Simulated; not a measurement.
# CH₅AlBF: inputs that go wrong

3 inputs were typed for CH₅AlBF. Each is run as it stands; the log then has to tell whether the result can be used.

Method: the settings change from run to run; program: unnamed code, Gaussian basis.

## (1) The relaxed structure

An earlier PBE0-D4 in a triple-zeta def2 set relaxation fixed the geometry.

9 atoms, charge 0, spin multiplicity 1.

Atoms are counted from 1 here; the program's logs count them from 0.

Bond lengths: C1–B2 1.563 Å, C1–H5 1.099 Å, C1–H6 1.095 Å, C1–H7 1.093 Å, B2–F3 1.340 Å, B2–Al4 2.168 Å, Al4–H8 1.594 Å, Al4–H9 1.594 Å. Angles: B2–C1–H5 108.4°, B2–C1–H6 111.9°, B2–C1–H7 113.5°, H5–C1–H6 105.4°, H5–C1–H7 108.1°, H6–C1–H7 109.3°, C1–B2–F3 116.9°, C1–B2–Al4 126.1°, F3–B2–Al4 117.0°, B2–Al4–H8 121.3°, B2–Al4–H9 121.5°, H8–Al4–H9 117.2°.

## (2) Input 1

File in.yaml:

```yaml
crystal:
  periodic: [true, true, true]
  atoms:
    - {symbol: C, position_ang: [0.472951, 1.238396, -0.584519]}
    - {symbol: B, position_ang: [0.366329, -0.335611, -0.543132]}
    - {symbol: F, position_ang: [0.912730, -1.086518, -1.437429]}
    - {symbol: Al, position_ang: [-0.750437, -1.328677, 1.121359]}
    - {symbol: H, position_ang: [-0.507621, 1.647850, -0.918866]}
    - {symbol: H, position_ang: [0.719289, 1.754627, 0.367488]}
    - {symbol: H, position_ang: [1.199641, 1.544166, -1.399562]}
    - {symbol: H, position_ang: [-0.002555, -1.758326, 2.426791]}
    - {symbol: H, position_ang: [-2.296499, -1.642209, 0.958095]}
basis:
  gaussian: {orbitals: def2-TZVPD}
magnetization: {spin_polarized: true, initial_magnetization: 0}
hamiltonian: {xc: {name: PBE}, dispersion: d3bjatm}
```

Run with:

```bash
$ dft run in.yaml --threads 2 --pin off --events-out ev --progress --plain --max-ram 4352MiB
```

Output:

```text
Error: YAML parse error: error: line 2 column 3: crystal: missing field `lattice` (a structure is typed as `lattice` and `atoms`, a molecule's as `atoms` in Å alone, or read from a run's directory, `checkpoint`)
 --> <input>:2:3
  |
1 | crystal:
2 |   periodic: [true, true, true]
  |   ^ crystal: missing field `lattice` (a structure is typed as `lattice` and `atoms`, a molecule's as `atoms` in Å alone, or read from a run's directory, `checkpoint`)
3 |   atoms:
4 |     - {symbol: C, position_ang: [0.472951, 1.238396, -0.584519]}
  |
```

Wall time 0.05 s (2 threads of Arm Neoverse V1, shared host).

Diagnosis: Refused before any calculation. The molecule is marked periodic without a cell. Its coordinates are also moved off the relaxed structure. Cure: set periodic to false, or give a lattice.

## (3) Input 2

File in.yaml:

```yaml
crystal:
  periodic: [false, false, false]
  atoms:
    - {symbol: C, position_ang: [0.470176, 1.237878, -0.633600]}
    - {symbol: B, position_ang: [0.330411, -0.311399, -0.480750]}
    - {symbol: F, position_ang: [0.903468, -1.068137, -1.426011]}
    - {symbol: Al, position_ang: [-0.734906, -1.346903, 1.097651]}
    - {symbol: H, position_ang: [-0.514192, 1.649882, -0.894529]}
    - {symbol: H, position_ang: [0.744967, 1.717940, 0.311013]}
    - {symbol: H, position_ang: [1.179596, 1.536414, -1.410282]}
    - {symbol: H, position_ang: [0.002012, -1.798241, 2.437142]}
    - {symbol: H, position_ang: [-2.292933, -1.663733, 0.982267]}
basis:
  gaussian: {orbitals: def2-TZVPD, nuclear_model: gaussian}
total_charge: -1
magnetization: {spin_polarized: true, initial_magnetization: 2}
hamiltonian: {xc: {name: SVWN5}}
accuracy: high
```

Launched as before.

Output:

```text
Error: a molecule whose nuclei and cores have a total charge of 38 cannot have a net charge of -1 together with 2 unpaired electrons
```

Run time: 0.05 s. Hardware: 2 threads of Arm Neoverse V1, shared host.

What is wrong: Refused before any calculation. The number of unpaired electrons doesn't fit the electron count. To mend it, make charge and initial_magnetization agree: an even electron count takes an even number of unpaired electrons.

## (4) Input 3

File in.yaml:

```yaml
crystal:
  periodic: [false, false, false]
  atoms:
    - {symbol: C, position_ang: [0.308534, 1.073731, -0.806682]}
    - {symbol: B, position_ang: [0.261516, -0.347375, -0.411779]}
    - {symbol: F, position_ang: [0.816537, -1.035243, -1.417289]}
    - {symbol: Al, position_ang: [-0.621705, -1.141236, 1.078193]}
    - {symbol: H, position_ang: [-0.398378, 1.671876, -0.876321]}
    - {symbol: H, position_ang: [0.718188, 1.625786, 0.288435]}
    - {symbol: H, position_ang: [1.213272, 1.458891, -1.337938]}
    - {symbol: H, position_ang: [0.077903, -1.732773, 2.588397]}
    - {symbol: H, position_ang: [-2.370200, -1.687437, 1.004946]}
basis:
  gaussian: {orbitals: def2-SVPD}
hamiltonian: {xc: {name: HF}}
correlation: {method: mp2, frozen_orbitals: {C: 0}}
accuracy: high
output: {forces: true}
```

Launched as before.

Output:

```text
Functional definition: HF
  name "HF"
  cite "Fock, Z. Phys. 61, 126 (1930) doi:10.1007/BF01340294"
  parent pbe
  exchange = exact_x
  correlation = 0
Error: "frozen_orbitals" has no count for B
```

It took 0.05 s on 2 threads of Arm Neoverse V1, shared host.

What is wrong: Refused before any calculation. Frozen orbitals are typed for one element alone, and the program wants a count for each. Its coordinates are also moved off the relaxed structure. Fix: leave frozen_orbitals out, or give every element a count that its core really has.

## (5) Summary

```tsv
input	level	ended	cause	time
1	PBE/def2-TZVPD	refused	the molecule is marked periodic without a cell	0.05 s
2	SVWN5/def2-TZVPD	refused	the number of unpaired electrons doesn't fit the electron count	0.05 s
3	MP2/def2-SVPD	refused	frozen orbitals are typed for one element alone, and the program wants a count for each	0.05 s
```

3 refused. A refusal costs next to no computing time.
